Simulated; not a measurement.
**AlCu₃: two normal modes frozen in**

Aim: map the energy of AlCu₃ (Fm-3m, No. 225; 4 atoms in the cell) over two coordinates, and find its wells, ridges and stiffness.

Program: an electronic-structure code. Level of theory: DFT PBE, scalar-relativistic, plane waves, PAW. These are calculated values, not measurements.

3 further runs of the same task are left out: 3 set aside as unsound or not needed. Runs told in other sessions of the task aren't counted.

### Step 1. The structure to begin with

Symmetry: Fm-3m, No. 225, cubic system. Conventional cell: a = 5.853 Å, b = 5.853 Å, c = 5.853 Å, α = 90.00°, β = 90.00°, γ = 90.00°. Around Al (site symmetry m-3m) lie 8 Cu at 2.53 Å. Around Cu (site symmetry m-3m) lie 8 Cu at 2.53 Å. Cu (site symmetry -43m) is surrounded by 4 Al at 2.53 Å and 4 Cu at 2.53 Å.

Structure file:

```
CELL_PARAMETERS angstrom
0.00000 2.92659 2.92659
2.92659 0.00000 2.92659
2.92659 2.92659 0.00000
ATOMIC_POSITIONS crystal
Al 0.00000 0.00000 0.00000
Cu 0.50000 0.50000 0.50000
Cu 0.25000 0.25000 0.25000
Cu 0.75000 0.75000 0.75000
```

It goes back to an entry of the Materials Project, which need not be the stable form.

It is the result of an earlier relaxation at this level (volume 12.53 Å³/atom; gap on the mesh: none (metal)).

### Step 2. Zone-centre phonons by finite displacements

File input.yaml:

```yaml
crystal:
  lattice:
    - [0.0, 2.926587777, 2.926587777]
    - [2.926587777, 0.0, 2.926587777]
    - [2.926587777, 2.926587777, 0.0]
  atoms:
    - { symbol: Al, position: [0.0, 0.0, 0.0] }
    - { symbol: Cu, position: [0.5, 0.5, 0.5] }
    - { symbol: Cu, position: [0.25, 0.25, 0.25] }
    - { symbol: Cu, position: [0.75, 0.75, 0.75] }
basis:
  ecutwfc: 520.0
kpoints:
  mp_grid: { grid: [12, 12, 12] }
hamiltonian:
  xc: pbe
  pseudopotentials: { kind: paw, paw: { folder: soft_1 } }
scf:
  occupations: { method: gaussian, width: 0.15 }
output:
  eigenvalues: true
phonons:
  method: fd
  supercell: [1, 1, 1]
  amplitude: 0.02
  eigenvectors: true
  dielectric: false
```

Command:

```
$ dft run input.yaml --threads 2 --pin off --max-ram 4096MiB --backend cpu --events-out ev --progress --plain --runs-dir out
```

Standard output, cut to the lines that bear on the results:

```text
Warning: RAYON_NUM_THREADS=2 ignored (pool sized by the plan → 2); use --threads N
[...]
Pseudopotentials: kind: paw
Pseudopotential: Al, paw, valence charge 3, recommended cutoff 420 eV (normal), <dir>
Pseudopotential: Cu, paw, valence charge 19, recommended cutoff 420 eV (normal), <dir>
Functional definition: PBE
[...]
Crystal: 4 atoms, lattice volume = 50.132 Å³
Basis set: ecut = 520 eV, 1363 PW (Γ), exchange–correlation on 64×64×64 points (8 copies of the dense FFT grid, shifted against one another)
Bands: 36, of which v1, the nominal top of the filled ones, is band 30 counted from 1 (29 counted from 0)
Symmetry: 48 space group operations
k-points: 72 of 1728
[...]
SCF iter   1: F=—  HF=-20417.983354 eV  |F-HF|=—  |Δ(HF+E_count)|=         —  Δρ=2.86e-1  dr2=2.70e1  ethr=3.10e-3  ⟨swp⟩=4.6  Hψ=8616  notcnv=0
[...]
Symmetry: 8 space group operations
[...]
SCF iter  11: F=-20413.743104 eV  HF=-20413.743104 eV  |F-HF|=3.64e-12  |Δ(HF+E_count)|=  1.09e-11  Δρ=7.39e-8  dr2=1.83e-12  ethr=1.00e-12  ⟨swp⟩=3.0  Hψ=27996  notcnv=0
[...]
SCF converged after 14 iterations
Free energy (F): -20413.744199 eV
[...]
E sigma→0 (E₀):  -20413.738467 eV
Entropy (-TS):   -0.011464 eV (-2.866 meV/atom)
Fermi energy:    14.373211 eV
[...]
--- Forces (eV/Å), atoms counted from 1 ---
  atom   1  Al    -0.00000000     0.00000000     0.00000000
  atom   2  Cu     0.00000000    -0.00000000    -0.00000000
  atom   3  Cu     0.00000000    -0.00000000    -0.00000000
  atom   4  Cu     0.00000000    -0.00000000     0.00000000
[...]
--- Band table (eV; the first three rows and the last of 72) ---
[...]
--- Phonons: 3 displaced members + reference (amplitude 0.02 Å, Σ member SCF iterations 29) ---
  symmetry images taken by strict's conditions (phonons.symmetry_images: auto; settled by no image being taken that strict refuses)
  ASR residual: 2.210e-4 → 0.000e0 eV/Å²; symmetrization residual: 1.260e-4 eV/Å²
  largest component of a force at the reference: 1.2e-17 eV/Å
  ASR residual per site (eV/Å²): 1.57e-4 1.28e-4 2.21e-4 2.21e-4
  Γ frequencies (cm⁻¹): 0.00 0.00 0.00 153.34 153.34 153.34 181.64 181.64 181.64 279.82 279.82 279.82
  density of states and harmonic sums: on the 18×18×18 q-mesh, interpolated from the force constants of a 1×1×1 supercell (no non-analytic term)
  largest difference from the sums on the solved wave vectors: F 5.04e-1 eV, S 7.62e-4 and C_V 2.58e-4 eV/K
[...]
```

It took 2.7 min on 2 threads of Arm Neoverse N1, shared host; peak memory 0.76 GiB.

Wavenumbers in cm⁻¹, from the file of eigenvectors (i: imaginary; no LO–TO term): 1: 0, 2: 0, 3: 0, 4: 153, 5: 153, 6: 153, 7: 182, 8: 182, 9: 182, 10: 280, 11: 280, 12: 280. Three modes near zero are the rigid translations.

### Step 3. Setting up the map

The energy is mapped over two normal modes frozen in (zone-centre modes of the cell shown).

- amplitude of mode 4 (153 cm⁻¹), largest displacement: 7 values from −0.165 to 0.165 Å
- amplitude of mode 5 (153 cm⁻¹), largest displacement: 7 values from −0.165 to 0.165 Å

Nothing else is relaxed (the cell and all other modes fixed). Energies count from the relaxed high-symmetry cell. Points are written as (first, second).

The patterns, per unit of each coordinate (Å):

```csv
atom,x1,y1,z1,x2,y2,z2
Al1,0.000,0.000,0.000,0.000,0.000,0.000
Cu2,0.000,0.000,0.000,0.000,0.000,0.000
Cu3,1.000,0.000,0.000,0.000,1.000,0.000
Cu4,-1.000,0.000,0.000,0.000,-1.000,0.000
```

Of the runs on the grid, 8 are shown in the steps below; the others differ only in the two coordinates.

### Step 4. Point (−0.165 Å, −0.165 Å)

input.yaml, as its differences from that of step 2:

```diff
@@ -8,4 +8,4 @@
     - { symbol: Cu, position: [0.5, 0.5, 0.5] }
-    - { symbol: Cu, position: [0.25, 0.25, 0.25] }
-    - { symbol: Cu, position: [0.75, 0.75, 0.75] }
+    - { symbol: Cu, position: [0.25, 0.25, 0.1936203481] }
+    - { symbol: Cu, position: [0.75, 0.75, 0.8063796519] }
 basis:
@@ -20,8 +20,4 @@
 output:
+  forces: true
+  stress: true
   eigenvalues: true
-phonons:
-  method: fd
-  supercell: [1, 1, 1]
-  amplitude: 0.02
-  eigenvectors: true
-  dielectric: false
```

Command:

```
$ dft run input.yaml --threads 2 --pin off --max-ram 4096MiB --backend cpu --events-out ev --progress --plain --runs-dir out
```

Standard output, cut to the lines that bear on the results:

```text
Warning: RAYON_NUM_THREADS=2 ignored (pool sized by the plan → 2); use --threads N
[...]
Pseudopotentials: kind: paw
Pseudopotential: Al, paw, valence charge 3, recommended cutoff 420 eV (normal), <dir>
Pseudopotential: Cu, paw, valence charge 19, recommended cutoff 420 eV (normal), <dir>
Functional definition: PBE
[...]
Crystal: 4 atoms, lattice volume = 50.132 Å³
Basis set: ecut = 520 eV, 1363 PW (Γ), exchange–correlation on 64×64×64 points (8 copies of the dense FFT grid, shifted against one another)
Bands: 36, of which v1, the nominal top of the filled ones, is band 30 counted from 1 (29 counted from 0)
Symmetry: 4 space group operations
Space group: C2/m (ITA 12), of the structure as read, at distance tolerance 3.7e-5 Å
k-points: 476 of 1728
[...]
SCF iter   1: F=—  HF=-20417.650419 eV  |F-HF|=—  |Δ(HF+E_count)|=         —  Δρ=2.85e-1  dr2=2.68e1  ethr=3.10e-3  ⟨swp⟩=4.6  Hψ=57119  notcnv=0
[...]
SCF iter  12: F=-20413.419227 eV  HF=-20413.419227 eV  |F-HF|=2.58e-9  |Δ(HF+E_count)|=   1.02e-8  Δρ=2.23e-6  dr2=1.45e-9  ethr=3.03e-11  ⟨swp⟩=3.1  Hψ=47696  notcnv=0
[...]
SCF converged after 12 iterations
Free energy (F): -20413.419227 eV
[...]
E sigma→0 (E₀):  -20413.413420 eV
Entropy (-TS):   -0.011614 eV (-2.904 meV/atom)
Fermi energy:    14.416806 eV
[...]
--- Forces (eV/Å), atoms counted from 1 ---
  atom   1  Al    -0.00000000    -0.00000000     0.00000000
  atom   2  Cu     0.00000000     0.00000000     0.00000000
  atom   3  Cu     1.06277572     1.06277572    -0.03372479
  atom   4  Cu    -1.06277572    -1.06277572     0.03372479
[...]
--- Stress (GPa, compression-positive) ---
        4.355730       2.983585      -0.271973
        2.983585       4.355730      -0.271973
       -0.271973      -0.271973       4.543342
  P = ⅓ Tr σ = 4.4183 GPa (44.183 kbar)
--- Band table (eV; the first three rows and the last of 476) ---
[...]
```

Wall time 87 s (2 threads of Arm Neoverse N1, shared host); peak memory 0.95 GiB.

Energy on the map's scale: 325 meV.

### Step 5. Grid point (−0.165 Å, −0.055 Å)

input.yaml, as its differences from that of step 4:

```diff
@@ -8,4 +8,4 @@
     - { symbol: Cu, position: [0.5, 0.5, 0.5] }
-    - { symbol: Cu, position: [0.25, 0.25, 0.1936203481] }
-    - { symbol: Cu, position: [0.75, 0.75, 0.8063796519] }
+    - { symbol: Cu, position: [0.2687932173, 0.2312067827, 0.2124135654] }
+    - { symbol: Cu, position: [0.7312067827, 0.7687932173, 0.7875864346] }
 basis:
```

Command:

```
$ dft run input.yaml --threads 2 --pin off --max-ram 4096MiB --backend cpu --events-out ev --progress --plain --runs-dir out
```

Standard output, cut to the lines that bear on the results:

```text
[...]
SCF converged after 11 iterations
Free energy (F): -20413.566583 eV
[...]
E sigma→0 (E₀):  -20413.560646 eV
Entropy (-TS):   -0.011873 eV (-2.968 meV/atom)
Fermi energy:    14.401161 eV
[...]
--- Forces (eV/Å), atoms counted from 1 ---
  atom   1  Al     0.00000000     0.00000000     0.00000000
  atom   2  Cu     0.00000000     0.00000000     0.00000000
  atom   3  Cu     1.04331859     0.31601350    -0.01038994
  atom   4  Cu    -1.04331859    -0.31601350     0.01038994
[...]
--- Stress (GPa, compression-positive) ---
        2.569689       1.016514      -0.090446
        1.016514       2.395059      -0.208200
       -0.090445      -0.208200       2.438817
  P = ⅓ Tr σ = 2.4679 GPa (24.679 kbar)
--- Band table (eV; the first three rows and the last of 868) ---
[...]
```

It took 2.4 min on 2 threads of Arm Neoverse N1, shared host; peak memory 1.5 GiB.

Energy on the map's scale: 178 meV.

### Step 6. The run at (−0.055 Å, −0.055 Å)

input.yaml, as its differences from that of step 5:

```diff
@@ -8,4 +8,4 @@
     - { symbol: Cu, position: [0.5, 0.5, 0.5] }
-    - { symbol: Cu, position: [0.2687932173, 0.2312067827, 0.2124135654] }
-    - { symbol: Cu, position: [0.7312067827, 0.7687932173, 0.7875864346] }
+    - { symbol: Cu, position: [0.25, 0.25, 0.2312067827] }
+    - { symbol: Cu, position: [0.75, 0.75, 0.7687932173] }
 basis:
```

Command:

```
$ dft run input.yaml --threads 2 --pin off --max-ram 4096MiB --backend cpu --events-out ev --progress --plain --runs-dir out
```

Standard output, cut to the lines that bear on the results:

```text
[...]
SCF converged after 11 iterations
Free energy (F): -20413.710652 eV
[...]
E sigma→0 (E₀):  -20413.704863 eV
Entropy (-TS):   -0.011578 eV (-2.894 meV/atom)
Fermi energy:    14.379064 eV
[...]
--- Forces (eV/Å), atoms counted from 1 ---
  atom   1  Al    -0.00000000    -0.00000000     0.00000000
  atom   2  Cu     0.00000000     0.00000000     0.00000000
  atom   3  Cu     0.30788007     0.30788007    -0.00366989
  atom   4  Cu    -0.30788007    -0.30788007     0.00366989
[...]
--- Stress (GPa, compression-positive) ---
        0.485578       0.350440      -0.070438
        0.350440       0.485578      -0.070438
       -0.070438      -0.070438       0.500256
  P = ⅓ Tr σ = 0.4905 GPa (4.905 kbar)
--- Band table (eV; the first three rows and the last of 476) ---
[...]
```

Run time: 78 s. Hardware: 2 threads of Arm Neoverse N1, shared host; peak memory 0.95 GiB.

Energy on the map's scale: 34 meV.

(Continued in part 2 of 2.)
